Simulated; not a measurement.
# C₂H₄SSeSi: one molecule under many settings

How do the results and run time of C₂H₄SSeSi respond when the settings are drawn wide?

Method: the settings change from run to run; program: unnamed code, Gaussian basis.

## (1) The geometry

The geometry comes from an earlier relaxation with PBE0-D4 in a triple-zeta def2 set; it is a stationary point, not always the lowest conformer.

SMILES `SC1=C[Se][SiH2]1`, 9 atoms, charge 0, spin multiplicity 1.

Atoms are counted from 1 here; the program's logs count them from 0.

Bond lengths: S1–C2 1.745 Å, S1–H6 1.343 Å, C2–C3 1.343 Å, C2–Si5 1.857 Å, C3–Se4 1.932 Å, C3–H7 1.086 Å, Se4–Si5 2.299 Å, Si5–H8 1.484 Å, Si5–H9 1.483 Å. Angles: C2–S1–H6 97.1°, S1–C2–C3 125.1°, S1–C2–Si5 136.5°, C3–C2–Si5 97.9°, C2–C3–Se4 111.2°, C2–C3–H7 128.3°, Se4–C3–H7 120.5°, C3–Se4–Si5 69.7°, C2–Si5–Se4 81.1°, C2–Si5–H8 116.9°, C2–Si5–H9 116.0°, Se4–Si5–H8 115.7°, Se4–Si5–H9 115.0°, H8–Si5–H9 109.8°.

## (2) r2SCAN0/def2-SVP

Set apart from the defaults: multiplicity 3, density fitting with cc-pVTZ-jkfit, D4 dispersion.

in.yaml reads:

```yaml
crystal:
  periodic: [false, false, false]
  atoms:
    - {symbol: S, position_ang: [0.451262, 2.205166, -0.207432]}
    - {symbol: C, position_ang: [0.308567, 0.465921, -0.174152]}
    - {symbol: C, position_ang: [1.238396, -0.392843, -0.621762]}
    - {symbol: Se, position_ang: [0.747995, -2.220512, -0.230928]}
    - {symbol: Si, position_ang: [-0.838852, -0.775903, 0.593205]}
    - {symbol: H, position_ang: [-0.858683, 2.476898, -0.320965]}
    - {symbol: H, position_ang: [2.175657, -0.169208, -1.123461]}
    - {symbol: H, position_ang: [-2.192579, -0.898213, -0.003601]}
    - {symbol: H, position_ang: [-0.943263, -0.737606, 2.071997]}
basis:
  gaussian: {orbitals: def2-SVP, fitting: {mean_field: cc-pVTZ-jkfit}}
magnetization: {spin_polarized: true, initial_magnetization: 2}
hamiltonian: {xc: {name: r2SCAN0}, dispersion: d4}
```

Command:

```console
> dft run in.yaml --threads 4 --pin off --events-out ev --progress --plain --max-ram 10444MiB
```

What it wrote:

```text
Functional definition: r2SCAN0
  name "r2SCAN0"
  cite "Bursch, Neugebauer, Ehlert & Grimme, J. Chem. Phys. 156, 134105 (2022) doi:10.1063/5.0086040"
  cite "Furness, Kaplan, Ning, Perdew & Sun, J. Phys. Chem. Lett. 11, 8208 (2020) doi:10.1021/acs.jpclett.0c02405"
  cite "Furness, Kaplan, Ning, Perdew & Sun, J. Phys. Chem. Lett. 11, 9248 (2020) doi:10.1021/acs.jpclett.0c03077"
  parent r2scan
  parameter a = 0.25
  parameter k0 = 0.174
  parameter k1 = 0.065
  parameter a1 = 4.9479
  exchange = (1 - a)*r2scan_x(k0 = k0, k1 = k1, a1 = a1) + a*exact_x
  correlation = r2scan_c
727 factors; integrals over basis functions are off by at most 1.6e-1 eV
mean field evaluation 1: about -86170.9182 eV, gradient 3.9e1 eV
mean field evaluation 2: about -86141.2108 eV, gradient 7.6e1 eV
mean field evaluation 4: about -86178.8801 eV, gradient 5.9e0 eV
mean field evaluation 8: about -86179.1364 eV, gradient 1.3e-1 eV
mean field evaluation 16: about -86179.1355 eV, gradient 1.0e-3 eV
mean field -86179.13552929 eV, -3167.0248163853 hartree, gradient 1.5e-5 eV, S^2 2.014280; 2 other end points of the search recorded, 0 dependent functions left out
reference -86179.13553771 eV, -3167.0248166948 hartree; 41, 39 occupied and 75, 77 virtual orbitals, 727 factors
Total energy: -86179.22276282 eV, -3167.0280221583 hartree
```

It took 10 s on 4 threads of Intel Xeon Platinum 8259CL at 2.50GHz, shared host.

⟨S²⟩ 2.014.

## (3) BHLYP/cc-pVTZ

This run has density fitting with cc-pVTZ-jkfit, D3(BJ) dispersion, the search for lower states set to light.

Edit in.yaml of step 2 so:

```diff
@@ -13,4 +13,4 @@
 basis:
-  gaussian: {orbitals: def2-SVP, fitting: {mean_field: cc-pVTZ-jkfit}}
-magnetization: {spin_polarized: true, initial_magnetization: 2}
-hamiltonian: {xc: {name: r2SCAN0}, dispersion: d4}
+  gaussian: {orbitals: cc-pVTZ, fitting: {mean_field: cc-pVTZ-jkfit}}
+hamiltonian: {xc: {name: BHLYP}, dispersion: d3bj}
+scf: {lower_state_search: light}
```

Launched as before.

What it wrote:

```text
Functional definition: BHLYP
  name "BHLYP"
  cite "Becke, J. Chem. Phys. 98, 1372 (1993) doi:10.1063/1.464304"
  cite "Becke, Phys. Rev. A 38, 3098 (1988) doi:10.1103/PhysRevA.38.3098"
  cite "Lee, Yang & Parr, Phys. Rev. B 37, 785 (1988) doi:10.1103/PhysRevB.37.785"
  parameter a = 0.5
  exchange = (1 - a)*b88_x + a*exact_x
  correlation = lyp_c
727 factors; integrals over basis functions are off by at most 7.4e-1 eV
mean field evaluation 1: about -86198.3159 eV, gradient 3.9e1 eV
mean field evaluation 2: about -86196.5705 eV, gradient 4.6e1 eV
mean field evaluation 4: about -86202.0993 eV, gradient 1.4e0 eV
mean field evaluation 8: about -86202.1044 eV, gradient 6.3e-2 eV
mean field evaluation 16: about -86202.1044 eV, gradient 3.5e-5 eV
mean field -86202.10442989 eV, -3167.8689079136 hartree, gradient 3.5e-5 eV, S^2 0.000000; 0 other end points of the search recorded, 0 dependent functions left out
reference -86202.10461585 eV, -3167.8689147475 hartree; 40, 40 occupied and 187, 187 virtual orbitals, 727 factors
Total energy: -86202.58129276 eV, -3167.8864323007 hartree
```

Wall time 4.8 s (4 threads of Intel Xeon Platinum 8259CL at 2.50GHz, shared host).

## (4) HSE06/def2-TZVPD

Set apart from the defaults: multiplicity 3, restricted open-shell orbitals.

Edit in.yaml of step 3 so:

```diff
@@ -13,4 +13,4 @@
 basis:
-  gaussian: {orbitals: cc-pVTZ, fitting: {mean_field: cc-pVTZ-jkfit}}
-hamiltonian: {xc: {name: BHLYP}, dispersion: d3bj}
-scf: {lower_state_search: light}
+  gaussian: {orbitals: def2-TZVPD}
+magnetization: {spin_polarized: false, initial_magnetization: 2}
+hamiltonian: {xc: {name: HSE06}}
```

Launched as before.

What it wrote (excerpt; [...] marks lines left out):

```text
Functional definition: HSE06
  name "HSE06"
  cite "Heyd, Scuseria & Ernzerhof, J. Chem. Phys. 118, 8207 (2003) doi:10.1063/1.1564060"
  cite "Krukau, Vydrov, Izmaylov & Scuseria, J. Chem. Phys. 125, 224106 (2006) doi:10.1063/1.2404663"
  cite "Heyd & Scuseria, J. Chem. Phys. 120, 7274 (2004) doi:10.1063/1.1668634"
  cite "Ernzerhof & Perdew, J. Chem. Phys. 109, 3313 (1998) doi:10.1063/1.476928"
  cite "Perdew, Burke & Ernzerhof, Phys. Rev. Lett. 77, 3865 (1996) doi:10.1103/PhysRevLett.77.3865"
  parent pbe
[...]
  # The whole range is PBE's own exchange, as in plane waves. The composition of these papers is wPBEh.
[...]
1616 factors; their error is unknown
152 factors; integrals over basis functions are off by at most 6.8e-6 eV
[...]
mean field -86181.73312943 eV, -3167.1202764296 hartree, gradient 1.6e-5 eV, S^2 2.000000; 8 other end points of the search recorded, 0 dependent functions left out
reference -86181.73320605 eV, -3167.1202792454 hartree; 41, 39 occupied and 215, 217 virtual orbitals, 1616 factors
Total energy: -86181.73320605 eV, -3167.1202792454 hartree
```

Wall time 86 s (4 threads of Intel Xeon Platinum 8259CL at 2.50GHz, shared host); peak memory 1.5 GiB.

## (5) rPW86-PBE/def2-mTZVPP

Set apart from the defaults: charge +1, multiplicity 2, a grid of angular degree 23, D3(BJ) with three-body dispersion.

Edit in.yaml of step 4 so:

```diff
@@ -13,4 +13,6 @@
 basis:
-  gaussian: {orbitals: def2-TZVPD}
-magnetization: {spin_polarized: false, initial_magnetization: 2}
-hamiltonian: {xc: {name: HSE06}}
+  gaussian: {orbitals: def2-mTZVPP, final_grid: {core_spheres: 8, valence_spheres: 7, degree: 23}}
+total_charge: 1
+magnetization: {spin_polarized: true, initial_magnetization: 1}
+hamiltonian: {xc: {name: rPW86-PBE}, dispersion: d3bjatm}
+output: {forces: true}
```

Same command.

What it wrote (excerpt; [...] marks lines left out):

```text
Functional definition: rPW86-PBE
  name "rPW86-PBE"
  cite "Murray, Lee & Langreth, J. Chem. Theory Comput. 5, 2754 (2009) doi:10.1021/ct900365q"
  cite "Perdew, Burke & Ernzerhof, Phys. Rev. Lett. 77, 3865 (1996) doi:10.1103/PhysRevLett.77.3865"
  parent pbe
[...]
1462 factors; their error is unknown
[...]
mean field -86239.60974962 eV, -3169.2472029916 hartree, gradient 6.0e-5 eV, S^2 0.751902; 1 other end points of the search recorded, 0 dependent functions left out
[...]
reference -86239.60985698 eV, -3169.2472069369 hartree; 40, 39 occupied and 108, 109 virtual orbitals, 1462 factors
Total energy: -86239.91249543 eV, -3169.2583286947 hartree
Atom 0 at     0.451262     2.205166    -0.207432 Å, force     0.583268    -0.289244    -0.319602 eV/Å
Atom 1 at     0.308567     0.465921    -0.174152 Å, force    -0.929126     1.315002     0.427527 eV/Å
Atom 2 at     1.238396    -0.392843    -0.621762 Å, force     1.597700    -1.188621    -0.540383 eV/Å
Atom 3 at     0.747995    -2.220512    -0.230928 Å, force     0.761136    -0.041315    -0.413402 eV/Å
Atom 4 at    -0.838852    -0.775903     0.593205 Å, force    -1.958022     0.251369     0.879731 eV/Å
Atom 5 at    -0.858683     2.476898    -0.320965 Å, force    -0.516048     0.071093     0.251019 eV/Å
Atom 6 at     2.175657    -0.169208    -1.123461 Å, force     0.163962    -0.050726    -0.136400 eV/Å
Atom 7 at    -2.192579    -0.898213    -0.003601 Å, force     0.115750    -0.045844    -0.134417 eV/Å
Atom 8 at    -0.943263    -0.737606     2.071997 Å, force     0.181382    -0.021714    -0.014073 eV/Å
Dipole moment:    -0.239239     0.471208     0.023872 e Å
```

Run time: 4 s. Hardware: 4 threads of Intel Xeon Platinum 8259CL at 2.50GHz, shared host.

Largest force 2.161 eV/Å, ⟨S²⟩ 0.752.

## (6) HSE06/aug-cc-pVDZ

Set apart from the defaults: atoms shaken by 0.03 Å, a point charge of 2.00 e beside it, D4 dispersion, high accuracy.

in.yaml reads:

```yaml
crystal:
  periodic: [false, false, false]
  atoms:
    - {symbol: S, position_ang: [0.471222, 2.179519, -0.211118]}
    - {symbol: C, position_ang: [0.286987, 0.475378, -0.156313]}
    - {symbol: C, position_ang: [1.267286, -0.373905, -0.599559]}
    - {symbol: Se, position_ang: [0.725375, -2.210562, -0.237717]}
    - {symbol: Si, position_ang: [-0.854976, -0.770423, 0.572322]}
    - {symbol: H, position_ang: [-0.829938, 2.535825, -0.335826]}
    - {symbol: H, position_ang: [2.168064, -0.137242, -1.151098]}
    - {symbol: H, position_ang: [-2.246074, -0.901067, 0.014154]}
    - {symbol: H, position_ang: [-0.932253, -0.737551, 2.096484]}
basis:
  gaussian: {orbitals: aug-cc-pVDZ, point_charges: [{charge: 2.00, position_ang: [6.041, 0.649, -0.593]}]}
hamiltonian: {xc: {name: HSE06}, dispersion: d4}
accuracy: high
output: {forces: true}
```

Launched as before.

What it wrote (excerpt; [...] marks lines left out):

```text
Functional definition: HSE06
  name "HSE06"
  cite "Heyd, Scuseria & Ernzerhof, J. Chem. Phys. 118, 8207 (2003) doi:10.1063/1.1564060"
  cite "Krukau, Vydrov, Izmaylov & Scuseria, J. Chem. Phys. 125, 224106 (2006) doi:10.1063/1.2404663"
  cite "Heyd & Scuseria, J. Chem. Phys. 120, 7274 (2004) doi:10.1063/1.1668634"
  cite "Ernzerhof & Perdew, J. Chem. Phys. 109, 3313 (1998) doi:10.1063/1.476928"
  cite "Perdew, Burke & Ernzerhof, Phys. Rev. Lett. 77, 3865 (1996) doi:10.1103/PhysRevLett.77.3865"
  parent pbe
[...]
  # The whole range is PBE's own exchange, as in plane waves. The composition of these papers is wPBEh.
[...]
3384 factors; integrals over basis functions are off by at most 4.6e-9 eV
182 factors; integrals over basis functions are off by at most 1.6e-9 eV
[...]
Total energy: -86183.77143272 eV, -3167.1951826942 hartree
Atom 0 at     0.471222     2.179519    -0.211118 Å, force     0.104561     0.561259    -0.020798 eV/Å
Atom 1 at     0.286987     0.475378    -0.156313 Å, force     1.059172     0.174222    -0.708935 eV/Å
Atom 2 at     1.267286    -0.373905    -0.599559 Å, force    -0.273192    -0.802349     0.511227 eV/Å
Atom 3 at     0.725375    -2.210562    -0.237717 Å, force     0.724708     0.346373    -0.425300 eV/Å
Atom 4 at    -0.854976    -0.770423     0.572322 Å, force    -1.782554    -0.377317     1.213188 eV/Å
Atom 5 at    -0.829938     2.535825    -0.335826 Å, force    -0.098675    -0.007452     0.065704 eV/Å
Atom 6 at     2.168064    -0.137242    -1.151098 Å, force     0.858281     0.266628     0.321814 eV/Å
Atom 7 at    -2.246074    -0.901067     0.014154 Å, force     0.373626     0.037672    -0.086524 eV/Å
Atom 8 at    -0.932253    -0.737551     2.096484 Å, force     0.176723     0.020153    -0.604279 eV/Å
Dipole moment:    -2.380914    -0.106484     0.571410 e Å
```

Wall time 48 s (4 threads of Intel Xeon Platinum 8259CL at 2.50GHz, shared host); peak memory 1.1 GiB.

Largest force 2.189 eV/Å, dipole 11.77 D.

(Part 1 of 2 ends here.)
